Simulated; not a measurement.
# C2H8OSeSi: single points with varied inputs

How do the results and run time of C2H8OSeSi respond when the settings are drawn wide?

Computed with an electronic-structure code, Gaussian basis. Level: the settings change from run to run.

### Step 1. The molecule

The structure was relaxed beforehand with PBE0-D4 in a triple-zeta def2 set.

SMILES `CO[SiH](C)[SeH]`, 13 atoms, charge 0, spin multiplicity 1.

Atoms are counted from 1 here; the program's logs count them from 0.

Bond lengths: C1–O2 1.409 Å, C1–H6 1.091 Å, C1–H7 1.096 Å, C1–H8 1.097 Å, O2–Si3 1.643 Å, Si3–C4 1.861 Å, Si3–Se5 2.270 Å, Si3–H9 1.490 Å, C4–H10 1.092 Å, C4–H11 1.093 Å, C4–H12 1.094 Å, Se5–H13 1.469 Å. Angles: O2–C1–H6 108.2°, O2–C1–H7 111.6°, O2–C1–H8 111.7°, H6–C1–H7 108.4°, H6–C1–H8 108.4°, H7–C1–H8 108.6°, C1–O2–Si3 122.8°, O2–Si3–C4 111.2°, O2–Si3–Se5 108.5°, O2–Si3–H9 109.8°, C4–Si3–Se5 111.8°, C4–Si3–H9 110.6°, Se5–Si3–H9 104.7°, Si3–C4–H10 110.3°, Si3–C4–H11 110.9°, Si3–C4–H12 110.8°, H10–C4–H11 108.4°, H10–C4–H12 108.2° and more.

### Step 2. LC-wPBE/def2-SVP

Options: finite nuclei.

in.yaml

```yaml
crystal:
  periodic: [false, false, false]
  atoms:
    - {symbol: C, position_ang: [-1.698499, 0.698781, 0.960494]}
    - {symbol: O, position_ang: [-0.490720, 1.114070, 0.365393]}
    - {symbol: Si, position_ang: [0.285630, 0.232727, -0.783249]}
    - {symbol: C, position_ang: [0.857964, -1.401931, -0.102614]}
    - {symbol: Se, position_ang: [2.014897, 1.462410, -1.589801]}
    - {symbol: H, position_ang: [-2.073445, 1.516997, 1.577405]}
    - {symbol: H, position_ang: [-1.551772, -0.178030, 1.601599]}
    - {symbol: H, position_ang: [-2.458639, 0.457485, 0.207579]}
    - {symbol: H, position_ang: [-0.611856, 0.028686, -1.954529]}
    - {symbol: H, position_ang: [1.358588, -1.981700, -0.880833]}
    - {symbol: H, position_ang: [1.558736, -1.256832, 0.722975]}
    - {symbol: H, position_ang: [0.010560, -1.986157, 0.267592]}
    - {symbol: H, position_ang: [2.819055, 1.258894, -0.377110]}
basis:
  gaussian: {orbitals: def2-SVP, nuclear_model: gaussian}
hamiltonian: {xc: {name: LC-wPBE}}
output: {forces: true}
```

Command:

```bash
$ dft run in.yaml --threads 2 --pin off --events-out ev --progress --plain --max-ram 32768MiB --backend cpu
```

Log (excerpt; [...] marks lines left out):

```text
Functional definition: LC-wPBE
  name "LC-wPBE"
  cite "Vydrov & Scuseria, J. Chem. Phys. 125, 234109 (2006) doi:10.1063/1.2409292"
  cite "Heyd & Scuseria, J. Chem. Phys. 120, 7274 (2004) doi:10.1063/1.1668634"
  cite "Ernzerhof & Perdew, J. Chem. Phys. 109, 3313 (1998) doi:10.1063/1.476928"
  cite "Perdew, Burke & Ernzerhof, Phys. Rev. Lett. 77, 3865 (1996) doi:10.1103/PhysRevLett.77.3865"
  parent pbe
[...]
1465 factors; their error is unknown
466 factors; integrals over basis functions are off by at most 1.4e-5 eV
[...]
mean field -77452.86626822 eV, -2846.3403359187 hartree, gradient 2.5e-5 eV, S^2 0.000000; 0 other end points of the search recorded, 0 dependent functions left out
[...]
reference -77452.86626823 eV, -2846.3403359190 hartree; 38, 38 occupied and 94, 94 virtual orbitals, 1465 factors
Total energy: -77452.86626823 eV, -2846.3403359190 hartree
Atom 0 at    -1.698499     0.698781     0.960494 Å, force     0.437555     0.220616    -0.173210 eV/Å
Atom 1 at    -0.490720     1.114070     0.365393 Å, force    -0.478905     0.145117     0.476944 eV/Å
Atom 2 at     0.285630     0.232727    -0.783249 Å, force     0.436612    -0.136630    -0.522116 eV/Å
Atom 3 at     0.857964    -1.401931    -0.102614 Å, force    -0.049189     0.204154    -0.076323 eV/Å
Atom 4 at     2.014897     1.462410    -1.589801 Å, force    -0.012378    -0.151520     0.209578 eV/Å
Atom 5 at    -2.073445     1.516997     1.577405 Å, force    -0.138461     0.161172     0.164975 eV/Å
Atom 6 at    -1.551772    -0.178030     1.601599 Å, force     0.002501    -0.188800     0.158758 eV/Å
Atom 7 at    -2.458639     0.457485     0.207579 Å, force    -0.184950    -0.049731    -0.148020 eV/Å
Atom 8 at    -0.611856     0.028686    -1.954529 Å, force    -0.036524    -0.009630    -0.041498 eV/Å
Atom 9 at     1.358588    -1.981700    -0.880833 Å, force     0.113662    -0.136156    -0.170175 eV/Å
Atom 10 at     1.558736    -1.256832     0.722975 Å, force     0.150685     0.023781     0.187602 eV/Å
Atom 11 at     0.010560    -1.986157     0.267592 Å, force    -0.164277    -0.125465     0.071978 eV/Å
Atom 12 at     2.819055     1.258894    -0.377110 Å, force    -0.076329     0.043090    -0.138493 eV/Å
Dipole moment:    -0.241496    -0.408752     0.315031 e Å
```

Run time: 3 s. Hardware: 2 threads of AMD EPYC 7R13, shared host.

Largest force 0.694 eV/Å, dipole 2.74 D.

### Step 3. B3LYP5/def2-SVPD

Options: multiplicity 3, atoms shaken by 0.08 Å.

in.yaml

```yaml
crystal:
  periodic: [false, false, false]
  atoms:
    - {symbol: C, position_ang: [-1.763612, 0.735276, 0.907689]}
    - {symbol: O, position_ang: [-0.556193, 1.190152, 0.411550]}
    - {symbol: Si, position_ang: [0.267419, 0.103507, -0.880710]}
    - {symbol: C, position_ang: [0.926772, -1.437152, -0.192983]}
    - {symbol: Se, position_ang: [2.066668, 1.434192, -1.675499]}
    - {symbol: H, position_ang: [-2.179602, 1.650597, 1.548587]}
    - {symbol: H, position_ang: [-1.639752, -0.195108, 1.746756]}
    - {symbol: H, position_ang: [-2.459684, 0.557761, 0.408840]}
    - {symbol: H, position_ang: [-0.619832, -0.003104, -1.942175]}
    - {symbol: H, position_ang: [1.252181, -2.062317, -0.787090]}
    - {symbol: H, position_ang: [1.542566, -1.301610, 0.744039]}
    - {symbol: H, position_ang: [0.073729, -1.901561, 0.310226]}
    - {symbol: H, position_ang: [2.737754, 1.254861, -0.402306]}
basis:
  gaussian: {orbitals: def2-SVPD}
magnetization: {spin_polarized: true, initial_magnetization: 2}
hamiltonian: {xc: {name: B3LYP5}}
output: {forces: true}
```

Launched as before.

Log (excerpt; [...] marks lines left out):

```text
Functional definition: B3LYP5
  name "B3LYP5"
  cite "Stephens, Devlin, Chabalowski & Frisch, J. Phys. Chem. 98, 11623 (1994) doi:10.1021/j100096a001"
  cite "Becke, Phys. Rev. A 38, 3098 (1988) doi:10.1103/PhysRevA.38.3098"
  cite "Lee, Yang & Parr, Phys. Rev. B 37, 785 (1988) doi:10.1103/PhysRevB.37.785"
  cite "Vosko, Wilk & Nusair, Can. J. Phys. 58, 1200 (1980) doi:10.1139/p80-159"
[...]
1879 factors; integrals over basis functions are off by at most 1.0e-3 eV
[...]
mean field -77452.75062725 eV, -2846.3360861915 hartree, gradient 1.3e-5 eV, S^2 2.003526; 6 other end points of the search recorded, 0 dependent functions left out
[...]
reference -77452.75096026 eV, -2846.3360984295 hartree; 39, 37 occupied and 153, 155 virtual orbitals, 1879 factors
Total energy: -77452.75096026 eV, -2846.3360984295 hartree
[...]
Atom 3 at     0.926772    -1.437152    -0.192983 Å, force    -3.486504     5.450424     8.136808 eV/Å
Atom 4 at     2.066668     1.434192    -1.675499 Å, force    -0.868889     1.311425    -4.409028 eV/Å
Atom 5 at    -2.179602     1.650597     1.548587 Å, force     0.686050    -1.678207    -0.694513 eV/Å
Atom 6 at    -1.639752    -0.195108     1.746756 Å, force    -0.250673     2.111454    -2.044371 eV/Å
Atom 7 at    -2.459684     0.557761     0.408840 Å, force   -11.058739    -3.407896    -9.542637 eV/Å
Atom 8 at    -0.619832    -0.003104    -1.942175 Å, force    -1.383060    -0.299529    -1.684754 eV/Å
Atom 9 at     1.252181    -2.062317    -0.787090 Å, force     3.881705    -6.605870    -6.359369 eV/Å
Atom 10 at     1.542566    -1.301610     0.744039 Å, force     0.217177     0.250955    -1.125971 eV/Å
Atom 11 at     0.073729    -1.901561     0.310226 Å, force    -0.644535    -0.357954    -0.130984 eV/Å
Atom 12 at     2.737754     1.254861    -0.402306 Å, force     1.413120    -0.710402     3.689130 eV/Å
Dipole moment:    -0.134577    -0.495431    -0.014093 e Å
```

Run time: 26 s. Hardware: 2 threads of AMD EPYC 7R13, shared host; peak memory 0.95 GiB.

Largest force 17.089 eV/Å, dipole 2.47 D, ⟨S²⟩ 2.004.

### Step 4. r2SCAN0/ANO-RCC-VTZP

Set apart from the defaults: atoms shaken by 0.03 Å, high accuracy.

in.yaml

```yaml
crystal:
  periodic: [false, false, false]
  atoms:
    - {symbol: C, position_ang: [-1.741397, 0.684065, 0.968782]}
    - {symbol: O, position_ang: [-0.526766, 1.109559, 0.330044]}
    - {symbol: Si, position_ang: [0.314217, 0.249697, -0.797209]}
    - {symbol: C, position_ang: [0.815482, -1.410051, -0.130977]}
    - {symbol: Se, position_ang: [2.002239, 1.429242, -1.575541]}
    - {symbol: H, position_ang: [-2.116966, 1.477667, 1.576842]}
    - {symbol: H, position_ang: [-1.503695, -0.151265, 1.562327]}
    - {symbol: H, position_ang: [-2.457809, 0.488517, 0.235201]}
    - {symbol: H, position_ang: [-0.602327, 0.080529, -1.909852]}
    - {symbol: H, position_ang: [1.359023, -2.012316, -0.900553]}
    - {symbol: H, position_ang: [1.554946, -1.300546, 0.656434]}
    - {symbol: H, position_ang: [0.037268, -1.963800, 0.275522]}
    - {symbol: H, position_ang: [2.779356, 1.294354, -0.412609]}
basis:
  gaussian: {orbitals: ANO-RCC-VTZP}
hamiltonian: {xc: {name: r2SCAN0}}
accuracy: high
output: {forces: true}
```

Command:

```bash
$ dft run in.yaml --threads 2 --pin off --events-out ev --progress --plain --max-ram 32768MiB --backend cuda --devices 0, --max-vram 18GiB
```

Log (excerpt; [...] marks lines left out):

```text
Functional definition: r2SCAN0
  name "r2SCAN0"
  cite "Bursch, Neugebauer, Ehlert & Grimme, J. Chem. Phys. 156, 134105 (2022) doi:10.1063/5.0086040"
  cite "Furness, Kaplan, Ning, Perdew & Sun, J. Phys. Chem. Lett. 11, 8208 (2020) doi:10.1021/acs.jpclett.0c02405"
  cite "Furness, Kaplan, Ning, Perdew & Sun, J. Phys. Chem. Lett. 11, 9248 (2020) doi:10.1021/acs.jpclett.0c03077"
  parent r2scan
[...]
5336 factors; integrals over basis functions are off by at most 4.3e-9 eV
[...]
mean field -78268.02086968 eV, -2876.2967149909 hartree, gradient 2.5e-8 eV, S^2 0.000000; 0 other end points of the search recorded, 0 dependent functions left out
[...]
reference -78268.02087173 eV, -2876.2967150662 hartree; 38, 38 occupied and 241, 241 virtual orbitals, 5336 factors
Total energy: -78268.02087173 eV, -2876.2967150662 hartree
Relativity: scalar
[...]
Atom 3 at     0.815482    -1.410051    -0.130977 Å, force     2.385429     0.429806    -1.129181 eV/Å
Atom 4 at     2.002239     1.429242    -1.575541 Å, force    -0.106697     0.615819    -1.415384 eV/Å
Atom 5 at    -2.116966     1.477667     1.576842 Å, force     0.036799     0.511774     0.411019 eV/Å
Atom 6 at    -1.503695    -0.151265     1.562327 Å, force    -0.170929    -1.128412     0.775976 eV/Å
Atom 7 at    -2.457809     0.488517     0.235201 Å, force    -1.221762    -0.653266    -1.063424 eV/Å
Atom 8 at    -0.602327     0.080529    -1.909852 Å, force    -0.199528    -0.115745    -0.657800 eV/Å
Atom 9 at     1.359023    -2.012316    -0.900553 Å, force    -0.735497     0.482953     0.473008 eV/Å
Atom 10 at     1.554946    -1.300546     0.656434 Å, force     0.046405     0.211831     0.195305 eV/Å
Atom 11 at     0.037268    -1.963800     0.275522 Å, force    -1.551356    -1.003944     0.514948 eV/Å
Atom 12 at     2.779356     1.294354    -0.412609 Å, force     0.729765    -0.164293     1.137826 eV/Å
Dipole moment:    -0.156624    -0.337298     0.273596 e Å
```

It took 81 s on 1 × H100 (card shared with other runs) with 2 threads of AMD EPYC 7R13, shared host; peak host memory 1.8 GiB.

Largest force 2.674 eV/Å, dipole 2.22 D.

### Step 5. revPBE0/ANO-RCC-VTZP

Options: atoms shaken by 0.08 Å.

in.yaml

```yaml
crystal:
  periodic: [false, false, false]
  atoms:
    - {symbol: C, position_ang: [-1.640131, 0.665819, 1.048256]}
    - {symbol: O, position_ang: [-0.419080, 1.178446, 0.473003]}
    - {symbol: Si, position_ang: [0.349276, 0.410825, -0.821199]}
    - {symbol: C, position_ang: [0.931002, -1.371148, 0.008498]}
    - {symbol: Se, position_ang: [1.916819, 1.461163, -1.529626]}
    - {symbol: H, position_ang: [-2.092476, 1.478146, 1.536378]}
    - {symbol: H, position_ang: [-1.478599, -0.144955, 1.652614]}
    - {symbol: H, position_ang: [-2.416632, 0.491253, 0.164612]}
    - {symbol: H, position_ang: [-0.590264, -0.058529, -1.965737]}
    - {symbol: H, position_ang: [1.375647, -2.069993, -0.837755]}
    - {symbol: H, position_ang: [1.646879, -1.068947, 0.705706]}
    - {symbol: H, position_ang: [0.064042, -2.034994, 0.199960]}
    - {symbol: H, position_ang: [2.970362, 1.373799, -0.452813]}
basis:
  gaussian: {orbitals: ANO-RCC-VTZP}
hamiltonian: {xc: {name: revPBE0}}
output: {forces: true}
```

Launched as before.

Log (excerpt; [...] marks lines left out):

```text
Functional definition: revPBE0
  name "revPBE0"
  cite "Zhang & Yang, Phys. Rev. Lett. 80, 890 (1998) doi:10.1103/PhysRevLett.80.890"
  cite "Adamo & Barone, J. Chem. Phys. 110, 6158 (1999) doi:10.1063/1.478522"
  cite "Perdew, Burke & Ernzerhof, Phys. Rev. Lett. 77, 3865 (1996) doi:10.1103/PhysRevLett.77.3865"
[...]
1953 factors; their error is unknown
[...]
mean field -78263.85972651 eV, -2876.1437957999 hartree, gradient 5.5e-5 eV, S^2 0.000000; 0 other end points of the search recorded, 0 dependent functions left out
[...]
reference -78263.85979897 eV, -2876.1437984628 hartree; 38, 38 occupied and 241, 241 virtual orbitals, 1953 factors
Total energy: -78263.85979897 eV, -2876.1437984628 hartree
Relativity: scalar
Atom 0 at    -1.640131     0.665819     1.048256 Å, force    -0.898294     1.896204    -4.844324 eV/Å
[...]
Atom 3 at     0.931002    -1.371148     0.008498 Å, force    -1.397272    -0.572902    -4.923355 eV/Å
Atom 4 at     1.916819     1.461163    -1.529626 Å, force     4.756581     3.254279    -2.080213 eV/Å
Atom 5 at    -2.092476     1.478146     1.536378 Å, force    -0.421288     1.019599     1.215150 eV/Å
Atom 6 at    -1.478599    -0.144955     1.652614 Å, force     0.280164    -2.165418     1.394957 eV/Å
Atom 7 at    -2.416632     0.491253     0.164612 Å, force     1.473083    -0.370340     1.753634 eV/Å
Atom 8 at    -0.590264    -0.058529    -1.965737 Å, force     0.513954     0.893608     0.530988 eV/Å
Atom 9 at     1.375647    -2.069993    -0.837755 Å, force    -0.103088     1.766710     1.476430 eV/Å
Atom 10 at     1.646879    -1.068947     0.705706 Å, force     0.894531    -0.375999     1.642429 eV/Å
Atom 11 at     0.064042    -2.034994     0.199960 Å, force     0.354316     0.841482     1.133068 eV/Å
Atom 12 at     2.970362     1.373799    -0.452813 Å, force    -0.905706    -0.184100    -0.363322 eV/Å
Dipole moment:    -0.058242    -0.103102     0.101877 e Å
```

It took 9.5 s on 1 × H100 (card shared with other runs) with 2 threads of AMD EPYC 7R13, shared host; peak host memory 1.2 GiB.

Largest force 7.948 eV/Å, dipole 0.75 D.

[end of part 1 of 2]
